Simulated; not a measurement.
# InPd: a line through a two-coordinate scan

How does the energy of InPd (Pm-3m, No. 221; 2 atoms in the cell) vary with amplitude of mode 4 (131 cm⁻¹), at amplitude of mode 5 (131 cm⁻¹) = −0.019 Å?

Computed with an electronic-structure code (DFT PBE, scalar-relativistic, plane waves, PAW, unless a step's input says otherwise).

2 further runs of the same task are left out: 2 set aside as unsound or not needed.

## Step 1: The system as given

It takes space group Pm-3m (No. 221, cubic). The conventional cell has a = 3.305 Å, b = 3.305 Å, c = 3.305 Å, α = 90.00°, β = 90.00°, γ = 90.00°. In (site symmetry m-3m) has 8 Pd at 2.86 Å as nearest neighbours. Pd (site symmetry m-3m) is surrounded by 8 In at 2.86 Å.

As a file:

```xyz
2
Lattice="3.3053 0.0000 0.0000 0.0000 3.3053 0.0000 0.0000 0.0000 3.3053" Properties=species:S:1:pos:R:3 pbc="T T T"
In    0.0000    0.0000    0.0000
Pd    1.6526    1.6526    1.6526
```

It goes back to an entry of the Materials Project, which need not be the stable form.

This cell was relaxed beforehand with the same method: volume 18.05 Å³/atom, gap on the mesh none (metal).

## Step 2: The scan

The energy is mapped over two normal modes frozen in (zone-centre modes of the cell shown).

- amplitude of mode 4 (131 cm⁻¹), largest displacement: 11 values from −0.096 to 0.096 Å
- amplitude of mode 5 (131 cm⁻¹), largest displacement: 11 values from −0.096 to 0.096 Å

Nothing else is relaxed (the cell and all other modes fixed). Energies count from the relaxed high-symmetry cell. Points are written as (first, second).

The modes come from a phonon run on the reference cell, made beforehand.

Displacement patterns for an amplitude of 1 (Å):

| atom | x1 | y1 | z1 | x2 | y2 | z2 |
| --- | --- | --- | --- | --- | --- | --- |
| In1 | 0.927 | 0.000 | 0.000 | 0.000 | 0.927 | 0.000 |
| Pd2 | -1.000 | 0.000 | 0.000 | 0.000 | -1.000 | 0.000 |

## Step 3: The run at (−0.096 Å, −0.019 Å)

Contents of input.yaml:

```yaml
crystal:
  lattice:
    - [3.305263596, 0.0, 0.0]
    - [0.0, 3.305263596, 0.0]
    - [0.0, 0.0, 3.305263596]
  atoms:
    - { symbol: In, position: [-0.0269202079, -0.0053840416, 0.0] }
    - { symbol: Pd, position: [0.5290445821, 0.5058089164, 0.5] }
basis:
  ecutwfc: 420
kpoints:
  mp_grid: { grid: [14, 14, 14] }
hamiltonian:
  xc: pbe
scf:
  occupations: { method: gaussian, width: 0.15 }
output:
  forces: true
  stress: true
  eigenvalues: true
  write_density: true
  write_potential: true
  elf: true
  volumetric_format: npy
```

Run with:

```sh
> dft run input.yaml --threads 1 --pin off --max-ram 2048MiB --backend cpu --events-out ev --progress --plain --runs-dir out
```

What it wrote:

```text
Warning: RAYON_NUM_THREADS=1 ignored (pool sized by the plan → 1); use --threads N
Engine: dft, x86_64-unknown-linux-gnu
Pseudopotentials: kind: paw
Pseudopotential: In, paw, valence charge 13, recommended cutoff 420 eV (normal), In.paw
Pseudopotential: Pd, paw, valence charge 18, recommended cutoff 420 eV (normal), Pd.paw
Functional definition: PBE
  parameter kappa = 0.804
  parameter beta = 0.06672455060314922
  exchange = pbe_x(kappa = kappa, mu = beta*pi^2/3)
  correlation = pbe_c(beta = beta)
Crystal: 2 atoms, lattice volume = 36.109 Å³
Basis set: ecut = 420 eV, 739 PW (Γ), exchange–correlation on 48×48×48 points (8 copies of the dense FFT grid, shifted against one another)
Bands: 20, of which v1, the nominal top of the filled ones, is band 16 counted from 1 (15 counted from 0)
Symmetry: 2 space group operations
Space group: Pm (ITA 6), of the structure as read, at distance tolerance 3.3e-5 Å
k-points: 800 of 2744 (time reversal used)
Non-local potential: In, projectors of the file, l = 0: 2, l = 1: 2, l = 2: 2, l = 3: 2
Non-local potential: Pd, projectors of the file, l = 0: 2, l = 1: 2, l = 2: 2, l = 3: 1
PAW form: soft (Blöchl's): semilocal exchange-correlation on the pseudo side does not see the compensation charge
PAW one-centre angular grid: In, 590 points (default); XC on 64 Gauss nodes
PAW one-centre angular grid: Pd, 590 points (default); XC on 64 Gauss nodes
Initial density: superposition of atomic densities (neutral atoms: chi_scale 0, normalization atom), corrected by the library's trained network
Initial wavefunctions: pseudopotential atomic-orbital guess
Functional: x = pbe(κ = 0.804, μ = 0.2195149727645171), c = pbe(β = 0.06672455060314922)
SCF iter   1: F=—  HF=-12571.611839 eV  |F-HF|=—  |Δ(HF+E_count)|=         —  Δρ=1.78e-3  dr2=1.02e-3  ethr=1.77e-3  ⟨swp⟩=5.6  Hψ=70245  notcnv=0
preconditioner: auto → none  [metal: Δε(μ)=0.010 eV  Ē_g=14.320 eV  σ=0.150 eV  W_gap=0.04  n_scr=6 (ndim 8)  ℏωp=29.6 eV  f_vac=0.000  D(μ)=0.77/eV (n_scr^D=6)  sad-step TF]
SCF iter   2: F=—  HF=-12571.612337 eV  |F-HF|=—  |Δ(HF+E_count)|=   4.98e-4  Δρ=1.15e-3  dr2=5.21e-4  ethr=3.28e-6  ⟨swp⟩=2.8  Hψ=31702  notcnv=0
SCF iter   3: F=—  HF=-12571.612309 eV  |F-HF|=—  |Δ(HF+E_count)|=   2.76e-5  Δρ=2.53e-4  dr2=1.23e-5  ethr=1.68e-6  ⟨swp⟩=2.0  Hψ=20080  notcnv=0
SCF iter   4: F=—  HF=-12571.612313 eV  |F-HF|=—  |Δ(HF+E_count)|=   3.31e-6  Δρ=6.42e-5  dr2=1.21e-6  ethr=3.95e-8  ⟨swp⟩=2.1  Hψ=27909  notcnv=0
iter 5 did not close the SCF: its close was put off for the readings that it lacked (scf_convergence_deferred on its scf_iter line)
SCF iter   5: F=-12571.612312 eV  HF=-12571.612312 eV  |F-HF|=2.51e-8  |Δ(HF+E_count)|=   3.08e-7  Δρ=1.42e-5  dr2=4.68e-8  ethr=3.91e-9  ⟨swp⟩=2.2  Hψ=24415  notcnv=0
SCF iter   6: F=-12571.612312 eV  HF=-12571.612312 eV  |F-HF|=7.17e-9  |Δ(HF+E_count)|=   8.50e-9  Δρ=5.37e-6  dr2=1.03e-8  ethr=1.51e-10  ⟨swp⟩=5.9  Hψ=96478  notcnv=0
SCF 1 converged in 6 iterations: F = -12571.612312 eV  dr2 = 1.03e-8
SCF converged after 6 iterations
Free energy (F): -12571.612312 eV
Harris-Foulkes:  -12571.612312 eV  (|F-HF|=7.17e-9)
Internal energy: -12571.603622 eV  (E = F + TS)
E sigma→0 (E₀):  -12571.607967 eV
Entropy (-TS):   -0.008691 eV (-4.345 meV/atom)
Fermi energy:    16.138689 eV
--- Per-component energies (eV) ---
  E_band       = -162.132828
  E_kinetic    = 759.645840
  E_local      = -2975.083483  (includes V_loc(G=0)·N_el)
  E_nonlocal   = 585.190640
  E_hartree    = 1208.044732
  E_xc         = -384.517383
  E_vxc        = -311.809218  (∫ρ·V_xc dr)
  E_paw        = -7907.293674  (= ΣΔE_a)
  E_vpaw       = -636.168547  (= ΣTr[D̂ρ^β])
  E_aug_tail   = 0.000215  (compensation charges beyond the density's cutoff)
  E_ewald      = -3857.590509
  E_smearing   = -0.008691  (= −TS)
  E_closure    = 0.000000  (closes the sum)
  Σ components = -12571.612312   (vs F -12571.612312, Δ=0.00e0)
--- Forces (eV/Å), atoms counted from 1 ---
  atom   1  In     0.65362910     0.15182317     0.00000000
  atom   2  Pd    -0.65375404    -0.15186110     0.00000000
  max |Σ_I F_I| component: 1.25e-4 eV/Å
--- Stress (GPa, compression-positive) ---
        0.713685       0.601700       0.000000
        0.601700       1.860090       0.000000
        0.000000       0.000000       1.916086
  P = ⅓ Tr σ = 1.4966 GPa (14.966 kbar)
--- Band table (eV; the first three rows and the last of 800) ---
  k-point 0: bands = ["-68.3556", "-34.1080", "-34.1079", "-34.0944", "1.2147", "1.2159", "1.5823", "1.5914", "1.5932", "6.2881", "12.3736", "12.3976", "13.8547", "13.8583", "13.8604", "20.2962", "20.3024", "20.4532", "25.0299", "26.3628"]
  k-point 1: bands = ["-68.3555", "-34.1093", "-34.1078", "-34.0943", "1.2179", "1.2313", "1.5774", "1.5880", "1.5926", "6.3674", "12.3788", "12.4092", "13.7957", "13.8070", "13.8591", "19.6961", "20.4599", "20.6072", "25.2898", "26.3677"]
  k-point 2: bands = ["-68.3554", "-34.1133", "-34.1075", "-34.0940", "1.2242", "1.2768", "1.5638", "1.5736", "1.5957", "6.6045", "12.3891", "12.4318", "13.6431", "13.6678", "13.8552", "18.4570", "20.9096", "21.0283", "25.5113", "26.3016"]
  k-point 799: bands = ["-68.3518", "-34.1310", "-34.1309", "-34.1172", "1.3381", "1.3424", "1.3439", "1.7832", "1.7887", "11.3408", "11.4212", "11.4228", "14.4490", "14.4617", "15.9552", "19.4671", "19.4672", "19.8747", "20.4062", "20.7929"]
```

Run time: 31 s. Hardware: 1 thread of Intel Xeon 6975P-C (Granite Rapids), shared host; peak memory 0.85 GiB.

Density in a lattice plane of the grid's cell (edges 3.31 and 3.31 Å, at 0.506 of the third edge), which holds Pd.

Ten even steps from ' ' (0.13 e/Å³) to '@' (13.45 e/Å³):
```
                                                
                                                
                                                
                                                
                      ........                  
                  ....::::--::::..              
                ..::--++++++++==::..            
                ::--++##%%%%##**==::..          
              ..--++##%%@@@@@@##**--..          
              ..--++##@@@@@@@@%%**==::..        
              ..--++##%%@@@@@@##**--..          
                ::--++##%%%%##**==::..          
                ..::--++++++++==::..            
                  ....::::--::::..              
                      ........                  
                                                
                                                
                                                
                                                
                                                
```
Columns run along the first of these edges and rows up along the second, over one cell in 24 and 20 even steps from the bottom left corner. Atoms in the plane (fractional): Pd at (0.53, 0.50).

ELF in the same plane.

Ten even steps from '0' (0.18) to '9' (0.55):
```
222211110000000011222222
222211100000000011122222
222111000000111111112222
221110000123333221111222
211100012356666542111111
111000124689999875311111
100000246899999987531011
000001368998767899742100
000002479985435799853100
000002489975324689863100
000002479985435799853100
000001368998767899742100
100000246899999987531011
111000124689999875311111
211100012356666542111111
221110000123333221111222
222111000000111111112222
222211100000000011122222
222211110000000011222222
221221111000000011222222
```
Columns run along the first of these edges and rows up along the second, over one cell in 24 and 20 even steps from the bottom left corner. Atoms in the plane (fractional): Pd at (0.53, 0.50).

Both are smooth fields of the valence electrons: close to the nuclei they are not physical.

That is 63 meV from the zero.

## Step 4: Point (−0.077 Å, −0.019 Å)

Changes to input.yaml since step 3:

```diff
@@ -6,4 +6,4 @@
   atoms:
-    - { symbol: In, position: [-0.0269202079, -0.0053840416, 0.0] }
-    - { symbol: Pd, position: [0.5290445821, 0.5058089164, 0.5] }
+    - { symbol: In, position: [-0.0215361663, -0.0053840416, 0.0] }
+    - { symbol: Pd, position: [0.5232356657, 0.5058089164, 0.5] }
 basis:
```

Run with:

```sh
> dft run input.yaml --threads 1 --pin off --max-ram 2048MiB --backend cpu --events-out ev --progress --plain --runs-dir out
```

What it wrote, shortened:

```text
Warning: RAYON_NUM_THREADS=1 ignored (pool sized by the plan → 1); use --threads N
[...]
[... 4 set-up lines as earlier in the session ...]
[...]
Crystal: 2 atoms, lattice volume = 36.109 Å³
Basis set: ecut = 420 eV, 739 PW (Γ), exchange–correlation on 48×48×48 points (8 copies of the dense FFT grid, shifted against one another)
Bands: 20, of which v1, the nominal top of the filled ones, is band 16 counted from 1 (15 counted from 0)
[... 2 set-up lines as earlier in the session ...]
k-points: 800 of 2744 (time reversal used)
[...]
SCF iter   1: F=—  HF=-12571.633597 eV  |F-HF|=—  |Δ(HF+E_count)|=         —  Δρ=1.72e-3  dr2=9.46e-4  ethr=1.77e-3  ⟨swp⟩=5.6  Hψ=70185  notcnv=0
[...]
SCF iter   6: F=-12571.634058 eV  HF=-12571.634058 eV  |F-HF|=6.15e-9  |Δ(HF+E_count)|=   5.63e-9  Δρ=4.81e-6  dr2=8.63e-9  ethr=1.31e-10  ⟨swp⟩=5.8  Hψ=96274  notcnv=0
[...]
SCF converged after 6 iterations
Free energy (F): -12571.634058 eV
[...]
E sigma→0 (E₀):  -12571.629713 eV
Entropy (-TS):   -0.008690 eV (-4.345 meV/atom)
Fermi energy:    16.137351 eV
[...]
--- Forces (eV/Å), atoms counted from 1 ---
  atom   1  In     0.52194231     0.14365159     0.00000000
  atom   2  Pd    -0.52206377    -0.14369227     0.00000000
[...]
--- Stress (GPa, compression-positive) ---
        0.489628       0.482087       0.000000
        0.482087       1.204943       0.000000
        0.000000       0.000000       1.257893
  P = ⅓ Tr σ = 0.9842 GPa (9.842 kbar)
--- Band table (eV; the first three rows and the last of 800) ---
  k-point 0: bands = ["-68.3510", "-34.1010", "-34.1010", "-34.0922", "1.2162", "1.2169", "1.5856", "1.5919", "1.5935", "6.2888", "12.3914", "12.4068", "13.8669", "13.8697", "13.8715", "20.2899", "20.2961", "20.3907", "25.0647", "26.3995"]
[...]
```

It took 30 s on 1 thread of Intel Xeon 6975P-C (Granite Rapids), shared host; peak memory 0.85 GiB.

Density in a lattice plane of the grid's cell (edges 3.31 and 3.31 Å, at 0.506 of the third edge), which holds Pd.

Ten even steps from ' ' (0.13 e/Å³) to '@' (13.41 e/Å³):
```
                                                
                                                
                                                
                                                
                      ........                  
                  ....::::--::....              
                ..::--++++++++==::..            
              ..::==**##%%%%##**==::..          
              ..--++##%%@@@@@@##++--..          
              ..--++%%@@@@@@@@%%**--..          
              ..--++##%%@@@@@@##++--..          
              ..::==**##%%%%##**==::..          
                ..::--++++++++==::..            
                  ....::::--::....              
                      ........                  
                                                
                                                
                                                
                                                
                                                
```
Columns run along the first of these edges and rows up along the second, over one cell in 24 and 20 even steps from the bottom left corner. Atoms in the plane (fractional): Pd at (0.52, 0.50).

ELF in the same plane.

Values, 12 rows by 12 columns:
```
0.26 0.26 0.25 0.23 0.21 0.19 0.19 0.19 0.22 0.25 0.27 0.27
0.27 0.25 0.23 0.21 0.20 0.21 0.23 0.23 0.21 0.22 0.25 0.26
0.25 0.23 0.21 0.21 0.27 0.37 0.43 0.42 0.33 0.24 0.22 0.24
0.22 0.21 0.19 0.26 0.42 0.52 0.54 0.53 0.48 0.34 0.22 0.22
0.19 0.18 0.19 0.34 0.51 0.51 0.41 0.44 0.53 0.45 0.26 0.20
0.19 0.18 0.20 0.38 0.54 0.46 0.29 0.34 0.52 0.49 0.28 0.20
0.19 0.18 0.19 0.34 0.51 0.51 0.41 0.44 0.53 0.45 0.26 0.20
0.22 0.21 0.19 0.26 0.42 0.52 0.54 0.53 0.48 0.34 0.22 0.22
0.25 0.23 0.21 0.21 0.27 0.37 0.43 0.42 0.33 0.24 0.22 0.24
0.27 0.25 0.23 0.21 0.20 0.21 0.23 0.23 0.21 0.22 0.25 0.26
0.26 0.26 0.25 0.23 0.21 0.19 0.19 0.19 0.22 0.25 0.27 0.27
0.25 0.25 0.25 0.24 0.22 0.19 0.18 0.19 0.23 0.26 0.27 0.26
```
Columns run along the first of these edges and rows up along the second, over one cell in 12 and 12 even steps from the bottom left corner. Atoms in the plane (fractional): Pd at (0.52, 0.50).

Both are smooth fields of the valence electrons: close to the nuclei they are not physical.

On the map this point reads 41 meV.

(Part 1 of 2 ends here.)
